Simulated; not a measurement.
# CH9NSi2: single points with varied inputs, part 2 of 2

Gaussian basis; the settings change from run to run. The steps go on from the part before.

### Step 9. r2SCAN0/cc-pVDZ

This run has atoms shaken by 0.15 Å.

The input, in.yaml:

```yaml
crystal:
  periodic: [false, false, false]
  atoms:
    - {symbol: C, position_ang: [0.674206, 1.994833, -0.760544]}
    - {symbol: Si, position_ang: [-0.242559, 0.413905, -0.898874]}
    - {symbol: N, position_ang: [0.459912, -0.770878, -0.052608]}
    - {symbol: Si, position_ang: [-0.106460, -1.786384, 1.293229]}
    - {symbol: H, position_ang: [0.387461, 2.889232, -1.156804]}
    - {symbol: H, position_ang: [0.531008, 2.238401, 0.543691]}
    - {symbol: H, position_ang: [1.629843, 2.084651, -1.259805]}
    - {symbol: H, position_ang: [-0.680697, 0.319468, -2.369771]}
    - {symbol: H, position_ang: [-1.889807, 0.651355, -0.270628]}
    - {symbol: H, position_ang: [1.150780, -1.250319, -0.710530]}
    - {symbol: H, position_ang: [-1.307516, -0.977586, 2.312682]}
    - {symbol: H, position_ang: [0.882305, -2.169139, 2.507649]}
    - {symbol: H, position_ang: [-0.953507, -2.791871, 0.886421]}
basis:
  gaussian: {orbitals: cc-pVDZ}
hamiltonian: {xc: {name: r2SCAN0}}
output: {forces: true}
```

On the command line:

```sh
$ dft run in.yaml --threads 4 --pin off --events-out ev --progress --plain --max-ram 10444MiB
```

What it wrote (excerpt; [...] marks lines left out):

```text
Functional definition: r2SCAN0
  name "r2SCAN0"
  cite "Bursch, Neugebauer, Ehlert & Grimme, J. Chem. Phys. 156, 134105 (2022) doi:10.1063/5.0086040"
  cite "Furness, Kaplan, Ning, Perdew & Sun, J. Phys. Chem. Lett. 11, 8208 (2020) doi:10.1021/acs.jpclett.0c02405"
  cite "Furness, Kaplan, Ning, Perdew & Sun, J. Phys. Chem. Lett. 11, 9248 (2020) doi:10.1021/acs.jpclett.0c03077"
  parent r2scan
[...]
1022 factors; integrals over basis functions are off by at most 1.4e-3 eV
[...]
mean field -18423.14021545 eV, -677.0379152650 hartree, gradient 8.4e-5 eV, S^2 0.000000; 0 other end points of the search recorded, 0 dependent functions left out
[...]
reference -18423.14022545 eV, -677.0379156325 hartree; 25, 25 occupied and 84, 84 virtual orbitals, 1022 factors
Total energy: -18423.14022545 eV, -677.0379156325 hartree
[...]
Atom 3 at    -0.106460    -1.786384     1.293229 Å, force    -0.451255     3.268676     3.815719 eV/Å
Atom 4 at     0.387461     2.889232    -1.156804 Å, force    -2.632818     2.651303    -1.357085 eV/Å
Atom 5 at     0.531008     2.238401     0.543691 Å, force     1.456093    -0.698855    -3.942518 eV/Å
Atom 6 at     1.629843     2.084651    -1.259805 Å, force     1.496719    -0.975224     0.908340 eV/Å
Atom 7 at    -0.680697     0.319468    -2.369771 Å, force     0.677484    -0.765320     0.444113 eV/Å
Atom 8 at    -1.889807     0.651355    -0.270628 Å, force     2.636455    -0.322122    -0.654371 eV/Å
Atom 9 at     1.150780    -1.250319    -0.710530 Å, force    -0.896399     0.506158     1.546952 eV/Å
Atom 10 at    -1.307516    -0.977586     2.312682 Å, force     1.991074    -0.760990    -1.812297 eV/Å
Atom 11 at     0.882305    -2.169139     2.507649 Å, force    -0.572786     0.262653    -1.846407 eV/Å
Atom 12 at    -0.953507    -2.791871     0.886421 Å, force    -1.003026    -2.315275    -0.993140 eV/Å
Dipole moment:     0.512614    -0.223991    -0.212770 e Å
```

Run time: 1.7 s. Hardware: 4 threads of Intel Xeon Platinum 8488C, shared host.

Largest force 7.764 eV/Å, dipole 2.87 D.

### Step 10. PBE-QIDH/def2-TZVP

Options: charge +1, multiplicity 2, coordinates scaled by 0.92.

The input, in.yaml:

```yaml
crystal:
  periodic: [false, false, false]
  atoms:
    - {symbol: C, position_ang: [0.504161, 1.845181, -0.626843]}
    - {symbol: Si, position_ang: [-0.383525, 0.384812, -0.783489]}
    - {symbol: N, position_ang: [0.304223, -0.838037, -0.032542]}
    - {symbol: Si, position_ang: [-0.234329, -1.658348, 1.213151]}
    - {symbol: H, position_ang: [0.044882, 2.593190, -1.118584]}
    - {symbol: H, position_ang: [0.593091, 2.108996, 0.338944]}
    - {symbol: H, position_ang: [1.428948, 1.747717, -1.010315]}
    - {symbol: H, position_ang: [-0.520160, 0.103153, -2.119400]}
    - {symbol: H, position_ang: [-1.627643, 0.521437, -0.230854]}
    - {symbol: H, position_ang: [1.094395, -1.153163, -0.407680]}
    - {symbol: H, position_ang: [-1.139557, -0.878209, 1.874744]}
    - {symbol: H, position_ang: [0.804393, -1.974405, 2.047930]}
    - {symbol: H, position_ang: [-0.850202, -2.834249, 0.868555]}
basis:
  gaussian: {orbitals: def2-TZVP}
total_charge: 1
magnetization: {spin_polarized: true, initial_magnetization: 1}
hamiltonian: {xc: {name: PBE-QIDH}}
```

Same command.

What it wrote (excerpt; [...] marks lines left out):

```text
Functional definition: PBE-QIDH
  name "PBE-QIDH"
  cite "Brémond, Sancho-García, Pérez-Jiménez & Adamo, J. Chem. Phys. 141, 031101 (2014) doi:10.1063/1.4890314"
  cite "Perdew, Burke & Ernzerhof, Phys. Rev. Lett. 77, 3865 (1996) doi:10.1103/PhysRevLett.77.3865"
[...]
1272 factors; integrals over basis functions are off by at most 1.1e-3 eV
[...]
mean field -18398.80355140 eV, -676.1435593569 hartree, gradient 5.5e-6 eV, S^2 0.765955; 2 other end points of the search recorded, 0 dependent functions left out
12 core orbitals not correlated: weight in the atoms' cores, before any rotation towards them, 1.000 or more for the frozen orbitals, at most 0.000 for the correlated occupied ones
reference -18398.80356680 eV, -676.1435599228 hartree; 13, 12 occupied and 165, 166 virtual orbitals, 1272 factors
second order -17.82597915 eV of doubles, -0.00000000 eV of singles
Total energy: -18404.74555985 eV, -676.3619241398 hartree
```

Wall time 6 s (4 threads of Intel Xeon Platinum 8488C, shared host); peak memory 0.6 GiB.

⟨S²⟩ 0.766.

### Step 11. The runs in one table

```
               level  charge  multiplicity  geometry  functions  energy (eV)   time
      PBE0-DH/6-31G*       0             1   relaxed         86   -18417.667    1 s
     HSE06/def2-SVPD       1             2   relaxed        160   -18404.016   10 s
CAM-B3LYP/def2-mTZVP       0             1    shaken        109   -18429.060  1.4 s
     revPBE0/cc-pVTZ       0             1   relaxed        254   -18428.565  3.1 s
         PBE/pcseg-2       0             1   relaxed        254   -18420.720  1.7 s
    BCCD(T)/def2-SVP       0             1    scaled        109   -18389.288  3.2 s
  wB97M-V/cc-pVTZ-DK       0             1   relaxed        254   -18463.133    6 s
     r2SCAN0/cc-pVDZ       0             1    shaken        109   -18423.140  1.7 s
  PBE-QIDH/def2-TZVP       1             2    scaled        190   -18404.746    6 s
```

### Step 12. Outcome

This closing draws on all 2 parts.

```
                                         quantity                  value
                                             runs                      9
                                         quickest    PBE0-DH/6-31G*, 1 s
                                          slowest  HSE06/def2-SVPD, 10 s
spread of total energies, same state and geometry                45.5 eV
                  dipole, same state and geometry         1.26 to 1.30 D
```

Run time spans a factor of 10, from PBE0-DH/6-31G* to HSE06/def2-SVPD. The jobs differ in tasks and options as well as level. The totals spread over 45 eV; they can't be compared across methods or bases. Some of these runs are scalar-relativistic and others not, which shifts the totals of all-electron atoms past neon by eV; core potentials, where a basis has them, take the core out of the total altogether. At the PBE0-D4/def2-TZVP geometry and in the same state, runs without warnings or point charges leave forces up to 0.35 eV/Å (wB97M-V/cc-pVTZ-DK), against 7.8 eV/Å where the atoms were moved. At that geometry and state the dipole changes by 3 % between the lowest and highest value.
